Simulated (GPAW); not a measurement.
# KPbO3 (Pm-3m) in GPAW: reference runs

Reference runs on KPbO3: the cell as given and a disturbed copy.

Program: GPAW 26.7.0. These are calculated values, not measurements. Logs are shortened: lines on timing, memory, paths and dates and some standing lists are left out, and cuts for length are marked. The log counts tension as positive stress, the text compression.

## (1) Starting point

Symmetry: Pm-3m, No. 221, cubic system. The conventional cell has a = 4.361 Å, b = 4.361 Å, c = 4.361 Å, α = 90.00°, β = 90.00°, γ = 90.00°. Around Pb (site symmetry m-3m) lie 6 O at 2.18 Å. Around K (site symmetry m-3m) lie 12 O at 3.08 Å. O (site symmetry 4/mmm) has 2 Pb at 2.18 Å as nearest neighbours.

The cell comes from a database or a generator and needn't be the stable form of this composition.

## (2) Single point, PBEsol

Input file run.py:

```python
from ase import Atoms
from ase.dft.bandgap import bandgap
from ase.io import write
from ase.units import Bohr, GPa
from gpaw import GPAW, PW, setup_paths
from gpaw.elf import elf_from_dft_calculation

setup_paths.insert(0, '.')

atoms = Atoms(['Pb', 'K', 'O', 'O', 'O'],
              cell=[[4.360784, 0.0, 0.0],
                    [0.0, 4.360784, 0.0],
                    [0.0, 0.0, 4.360784]],
              scaled_positions=[[0.5, 0.5, 0.5],
                                [0.0, 0.0, 0.0],
                                [0.0, 0.5, 0.5],
                                [0.5, 0.0, 0.5],
                                [0.5, 0.5, 0.0]],
              pbc=True)

calc = GPAW(mode=PW(800),
            xc='PBEsol',
            kpts={'size': (6, 6, 6), 'gamma': True},
            occupations={'name': 'fermi-dirac', 'width': 0.05},
            nbands=35,
            convergence={'density': 1e-05, 'energy': 1e-05},
            maxiter=150,
            txt='gpaw.txt')
atoms.calc = calc
energy = atoms.get_potential_energy()
forces = atoms.get_forces()
stress = atoms.get_stress()
calc.write('gs.gpw')
write('result.traj', atoms)
print(f'Energy: {energy:.6f} eV')
print('Forces (eV/A):')
print(forces.round(4))
print('Stress (GPa):', (stress / GPa).round(3))
print('Fermi level:', round(calc.get_fermi_level(), 4), 'eV')
print(f'Gap: {bandgap(calc)[0]:.4f} eV, direct: {bandgap(calc, direct=True)[0]:.4f} eV')

# fields on the real-space grid
write('density.cube', atoms, data=calc.get_pseudo_density() * Bohr**3)
write('potential.cube', atoms, data=calc.get_electrostatic_potential())
write('elf.cube', atoms, data=elf_from_dft_calculation(calc).data)
```

Potentials or basis: PAW data sets generated in the run's folder for this functional, pw.

Launch:

```sh
gpaw-setup -f PBEsol K O Pb
OMP_NUM_THREADS=1 python run.py
```

gpaw.txt:

```text
__  _  _
 | _ |_)|_||  |
 |__||  | ||/\| - 26.7.0

Input parameters:
  mode=PW(ecut=800.0),
  convergence={'density': 1e-05, 'energy': 1e-05},
  kpts=MonkhorstPack(size=(6, 6, 6), gamma=True),
  maxiter=150,
  nbands=35,
  occupations=Occupations(name='fermi-dirac', width=0.05),
  xc=XC(name='PBEsol')

Diagonalizing LCAO Hamiltonian
Converting LCAO to pw mode
    .----------.
   /|          |
  / |          |
 *  |          |
 | O|   Pb     |
 |  .----------.
 | /   OO     /
 |/          /
 K----------*

Atoms  # Å, Bohr magnetons
|   | symbol |        x |        y |        z |    initial magnetic moments |
|---|--------|----------|----------|----------|-----------------------------|
| 0 |     Pb | 2.180392 | 2.180392 | 2.180392 | ( 0.0000,  0.0000,  0.0000) |
| 1 |      K | 0.000000 | 0.000000 | 0.000000 | ( 0.0000,  0.0000,  0.0000) |
| 2 |      O | 0.000000 | 2.180392 | 2.180392 | ( 0.0000,  0.0000,  0.0000) |
| 3 |      O | 2.180392 | 0.000000 | 2.180392 | ( 0.0000,  0.0000,  0.0000) |
| 4 |      O | 2.180392 | 2.180392 | 0.000000 | ( 0.0000,  0.0000,  0.0000) |

Unit cell  # Å
| periodic |        x |        y |        z |  lengths |    angles |
|----------|----------|----------|----------|----------|-----------|
|      yes | 4.360784 | 0.000000 | 0.000000 | 4.360784 | 90.000000 |
|      yes | 0.000000 | 4.360784 | 0.000000 | 4.360784 | 90.000000 |
|      yes | 0.000000 | 0.000000 | 4.360784 | 4.360784 | 90.000000 |

Number of symmetries: 48
Symmetry operations  # r_c * U_cc + t_c -> r_c
|    | kind |            matrix            |
|----|------|------------------------------|
|  0 |  E   |  1, 0, 0,  0, 1, 0,  0, 0, 1 |
|  1 |  σ   |  1, 0, 0,  0, 1, 0,  0, 0,-1 |
|  2 |  σ   |  1, 0, 0,  0, 0, 1,  0, 1, 0 |
|  3 |  C4  |  1, 0, 0,  0, 0, 1,  0,-1, 0 |
|  4 |  C4  |  1, 0, 0,  0, 0,-1,  0, 1, 0 |
|  5 |  σ   |  1, 0, 0,  0, 0,-1,  0,-1, 0 |
|  6 |  σ   |  1, 0, 0,  0,-1, 0,  0, 0, 1 |
|  7 |  C2  |  1, 0, 0,  0,-1, 0,  0, 0,-1 |
|  8 |  σ   |  0, 1, 0,  1, 0, 0,  0, 0, 1 |
|  9 |  C2  |  0, 1, 0,  1, 0, 0,  0, 0,-1 |
| 10 |  C3  |  0, 1, 0,  0, 0, 1,  1, 0, 0 |
| 11 |  S6  |  0, 1, 0,  0, 0, 1, -1, 0, 0 |
| 12 |  S6  |  0, 1, 0,  0, 0,-1,  1, 0, 0 |
| 13 |  C3  |  0, 1, 0,  0, 0,-1, -1, 0, 0 |
| 14 |  C4  |  0, 1, 0, -1, 0, 0,  0, 0, 1 |
| 15 |  S4  |  0, 1, 0, -1, 0, 0,  0, 0,-1 |
| 16 |  C3  |  0, 0, 1,  1, 0, 0,  0, 1, 0 |
| 17 |  S6  |  0, 0, 1,  1, 0, 0,  0,-1, 0 |
| 18 |  σ   |  0, 0, 1,  0, 1, 0,  1, 0, 0 |
| 19 |  C4  |  0, 0, 1,  0, 1, 0, -1, 0, 0 |
| 20 |  C2  |  0, 0, 1,  0,-1, 0,  1, 0, 0 |
| 21 |  S4  |  0, 0, 1,  0,-1, 0, -1, 0, 0 |
| 22 |  S6  |  0, 0, 1, -1, 0, 0,  0, 1, 0 |
| 23 |  C3  |  0, 0, 1, -1, 0, 0,  0,-1, 0 |
| 24 |  S6  |  0, 0,-1,  1, 0, 0,  0, 1, 0 |
| 25 |  C3  |  0, 0,-1,  1, 0, 0,  0,-1, 0 |
| 26 |  C4  |  0, 0,-1,  0, 1, 0,  1, 0, 0 |
| 27 |  σ   |  0, 0,-1,  0, 1, 0, -1, 0, 0 |
| 28 |  S4  |  0, 0,-1,  0,-1, 0,  1, 0, 0 |
| 29 |  C2  |  0, 0,-1,  0,-1, 0, -1, 0, 0 |
| 30 |  C3  |  0, 0,-1, -1, 0, 0,  0, 1, 0 |
| 31 |  S6  |  0, 0,-1, -1, 0, 0,  0,-1, 0 |
| 32 |  C4  |  0,-1, 0,  1, 0, 0,  0, 0, 1 |
| 33 |  S4  |  0,-1, 0,  1, 0, 0,  0, 0,-1 |
| 34 |  S6  |  0,-1, 0,  0, 0, 1,  1, 0, 0 |
| 35 |  C3  |  0,-1, 0,  0, 0, 1, -1, 0, 0 |
| 36 |  C3  |  0,-1, 0,  0, 0,-1,  1, 0, 0 |
| 37 |  S6  |  0,-1, 0,  0, 0,-1, -1, 0, 0 |
| 38 |  σ   |  0,-1, 0, -1, 0, 0,  0, 0, 1 |
| 39 |  C2  |  0,-1, 0, -1, 0, 0,  0, 0,-1 |
[... 88 lines left out ...]
      type: gauss
      rc: 0.35  # [Å]
      lmax: 2
    cutoffs:
      filter: 1.91  # [Å]
      core: 1.27  # [Å]
    projectors
    | kind |    occ | energy [eV] | rcut [Å] |
    |------|--------|-------------|----------|
    |   3s |  2.000 |     -35.262 |    1.122 |
    |   4s |  1.000 |      -2.301 |    1.122 |
    |   3p |  6.000 |     -18.797 |    1.106 |
    |    p |        |       8.414 |    1.106 |
    |    d |        |       0.000 |    0.937 |

    Using partial waves for K as LCAO basis

  O:
    name:    Oxygen
    Z:       8.0
    valence: 6
    core:    2
    charge:  0.0  # [|e|]
    compensation charges:
      type: gauss
      rc: 0.21  # [Å]
      lmax: 2
    cutoffs:
      filter: 1.17  # [Å]
      core: 0.83  # [Å]
    projectors
    | kind |    occ | energy [eV] | rcut [Å] |
    |------|--------|-------------|----------|
    |   2s |  2.000 |     -23.808 |    0.688 |
    |   2p |  4.000 |      -8.972 |    0.598 |
    |    s |        |       3.404 |    0.688 |
    |    p |        |      18.239 |    0.598 |
    |    d |        |       0.000 |    0.619 |

    Using partial waves for O as LCAO basis

Reference energy: -589585.320629  # eV

eigensolver:
  PPCG
  Converge bands: occupied
  niter=2

density mixing:
  MSR1-Mixer
  Pratt-step length: 0.05
  Maximum mixing coefficient: 0.75
  Old densities: 10
  SVD Regularization: 0.005
  Good broyden scale: 1.0
  Trust region scale: 1.0
  Backstep threshold: 4.0
  History deletion threshold: 6.0
  Fourier metric: weight=20.0, sigma=0.015

occupation numbers:
  Fermi-Dirac:
    width: 0.0500  # eV

poisson solver:
  ecut: 6400.0  # eV

xc functional:
  name: PBEsol with 2 nearest neighbor stencil

convergence criteria:
[... 6 lines left out ...]
|iter     | |      energy | eigst |  dens |
|---------|-|-------------|-------|-------|
|iter:   1| |  -28.365214 | +0.27 |       |
|iter:   2| |  -27.662789 | -1.43 | -1.01 |
|iter:   3| |  -25.929277 | -1.18 | -1.07 |
|iter:   4| |  -25.868278 | -2.30 | -1.49 |
|iter:   5| |  -25.870980 | -3.50 | -1.82 |
|iter:   6| |  -25.871082 | -4.75 | -2.73 |
|iter:   7| |  -25.871105c| -5.72 | -3.26 |
|iter:   8| |  -25.871108c| -6.63 | -3.90 |
|iter:   9| |  -25.871111c| -7.81c| -4.51 |
|iter:  10| |  -25.871111c| -8.41c| -5.16c|

Converged in 10 steps
Energy contributions relative to reference atoms: (reference = -589585.320629)

Energy contributions:
  Kinetic:          29.019296
  Coulomb:         -27.168793
  Zero:             -0.327288
  External:          0.000000
  Xc:              -27.369862
  Entropy:          -0.048927
  Spinorbit:         0.000000
  ----------------------------
  Free energy:     -25.895574
  Extrapolated:    -25.871111

dipole moment: (-28.163619, -28.163619, -28.163619)  # |e|*Ang

Fermi level: 2.556
Eigenvalues  # (at kpt = [0.000, 0.000, 0.000])
| band index |      eig [eV] | occ [0-2] |
|------------|---------------|-----------|
|          0 |       -24.487 |     2.000 |
|        ... |               |           |
|         14 |        -1.301 |     2.000 |
|         15 |         0.702 |     2.000 |
|         16 |         2.065 |     2.000 |
|         17 |         2.065 |     2.000 |
|         18 |         2.065 |     2.000 |
|         19 |         2.069 |     2.000 |
[... 8 lines left out ...]
|         28 |        14.156 |     0.000 |
|         29 |        14.156 |     0.000 |
|        ... |               |           |
|         34 |        20.377 |     0.000 |

No gap
No difference between direct/indirect transitions

Forces  # eV/Ang
|        x |        y |        z |
|----------|----------|----------|
|  0.00000 |  0.00000 |  0.00000 |  # Pb   0
| -0.00000 | -0.00000 | -0.00000 |  # K    1
|  0.00000 |  0.00000 |  0.00000 |  # O    2
|  0.00000 |  0.00000 |  0.00000 |  # O    3
| -0.00000 | -0.00000 |  0.00000 |  # O    4

Stress tensor  # eV/Ang^3
|         x |         y |        z |
|-----------|-----------|----------|
|  0.031357 | -0.000000 | 0.000000 |
| -0.000000 |  0.031357 | 0.000000 |
|  0.000000 |  0.000000 | 0.031357 |

# Writing to gs.gpw (mode='')
```

stdout:

```text
Energy: -25.871111 eV
Forces (eV/A):
[[ 0.  0.  0.]
 [-0. -0. -0.]
 [ 0.  0.  0.]
 [ 0.  0.  0.]
 [-0. -0.  0.]]
Stress (GPa): [ 5.024  5.024  5.024  0.     0.    -0.   ]
Fermi level: 2.5556 eV
Gap: 0.0000 eV, direct: 0.0000 eV
```

Run time: 54 s. Hardware: 1 thread of Arm Neoverse V2, shared host; peak memory 0.24 GiB.

Results:

```
Free energy            : -25.8956 eV
Pressure               : -5.0 GPa
Band gap on the k mesh : none (metal or under the smearing width)
```

Caveat: an odd number of electrons without spin polarisation forces a metal; a magnetic or distorted state may lie lower.

## (3) Single point, PBEsol (atoms moved at random, drawn with an rms of 0.05 Å)

Input file run.py:

```python
from ase import Atoms
from ase.dft.bandgap import bandgap
from ase.io import write
from ase.units import GPa
from gpaw import GPAW, PW, setup_paths

setup_paths.insert(0, '.')

atoms = Atoms(['Pb', 'K', 'O', 'O', 'O'],
              cell=[[4.360784, 0.0, 0.0],
                    [0.0, 4.360784, 0.0],
                    [0.0, 0.0, 4.360784]],
              scaled_positions=[[0.502748, 0.49558, 0.507781],
                                [0.000693, -0.004899, -0.00685],
                                [-0.000299, 0.49113, 0.499867],
                                [0.503361, -0.008353, 0.500868],
                                [0.513369, 0.494914, -0.003937]],
              pbc=True)

calc = GPAW(mode=PW(800),
            xc='PBEsol',
            kpts={'size': (6, 6, 6), 'gamma': True},
            occupations={'name': 'fermi-dirac', 'width': 0.05},
            nbands=35,
            convergence={'density': 1e-05, 'energy': 1e-05},
            maxiter=150,
            txt='gpaw.txt')
atoms.calc = calc
energy = atoms.get_potential_energy()
forces = atoms.get_forces()
stress = atoms.get_stress()
calc.write('gs.gpw')
write('result.traj', atoms)
print(f'Energy: {energy:.6f} eV')
print('Forces (eV/A):')
print(forces.round(4))
print('Stress (GPa):', (stress / GPa).round(3))
print('Fermi level:', round(calc.get_fermi_level(), 4), 'eV')
print(f'Gap: {bandgap(calc)[0]:.4f} eV, direct: {bandgap(calc, direct=True)[0]:.4f} eV')
```

Potentials or basis: PAW data sets generated in the run's folder for this functional, pw.

Launch:

```sh
gpaw-setup -f PBEsol K O Pb
OMP_NUM_THREADS=1 python run.py
```

Run time: 5.4 min. Hardware: 1 thread of Arm Neoverse V2, shared host; peak memory 0.57 GiB.

It converged, with:

* Free energy: -25.8756 eV
* Pressure: -4.8 GPa
* Largest force: 0.654 eV/Å
* Band gap on the k mesh: none (metal or under the smearing width)

Forces on the atoms (eV/Å):
```
Pb  -0.161 -0.179 -0.609
K    0.001  0.001  0.070
O    0.208 -0.005 -0.018
O   -0.016  0.195 -0.019
O   -0.031 -0.012  0.575
```

Stress tensor (GPa, compression positive):
```
-4.97 -0.01  0.03
-0.01 -4.94 -0.02
 0.03 -0.02 -4.63
```

Levels at points of the mesh, in eV from the Fermi level:
```tsv
k point	band 18	band 19	band 20	band 21	band 22	band 23	band 24	band 25
(0.00, 0.00, 0.00)	-0.49	-0.49	-0.49	-0.48	-0.48	6.64	8.17	8.18
(0.00, 0.00, 0.50)	-0.57	-0.57	-0.55	-0.54	3.02	7.50	9.21	9.68
(0.00, 0.50, 0.00)	-0.57	-0.56	-0.55	-0.55	3.04	7.50	9.21	9.60
(0.00, 0.50, 0.50)	-0.67	-0.66	-0.05	0.20	4.77	7.75	7.75	9.54
(0.50, 0.00, 0.00)	-0.57	-0.57	-0.55	-0.54	3.04	7.50	9.21	9.70
(0.50, 0.00, 0.50)	-0.67	-0.66	-0.05	0.20	4.76	7.74	7.77	9.55
(0.50, 0.50, 0.00)	-0.66	-0.66	-0.05	0.20	4.78	7.74	7.74	9.54
(0.50, 0.50, 0.50)	-0.05	0.22	0.22	0.22	6.14	6.42	6.42	6.55
```

Caveat: an odd number of electrons without spin polarisation forces a metal; a magnetic or distorted state may lie lower. Spin-orbit coupling is left out, which matters for the levels of Pb.
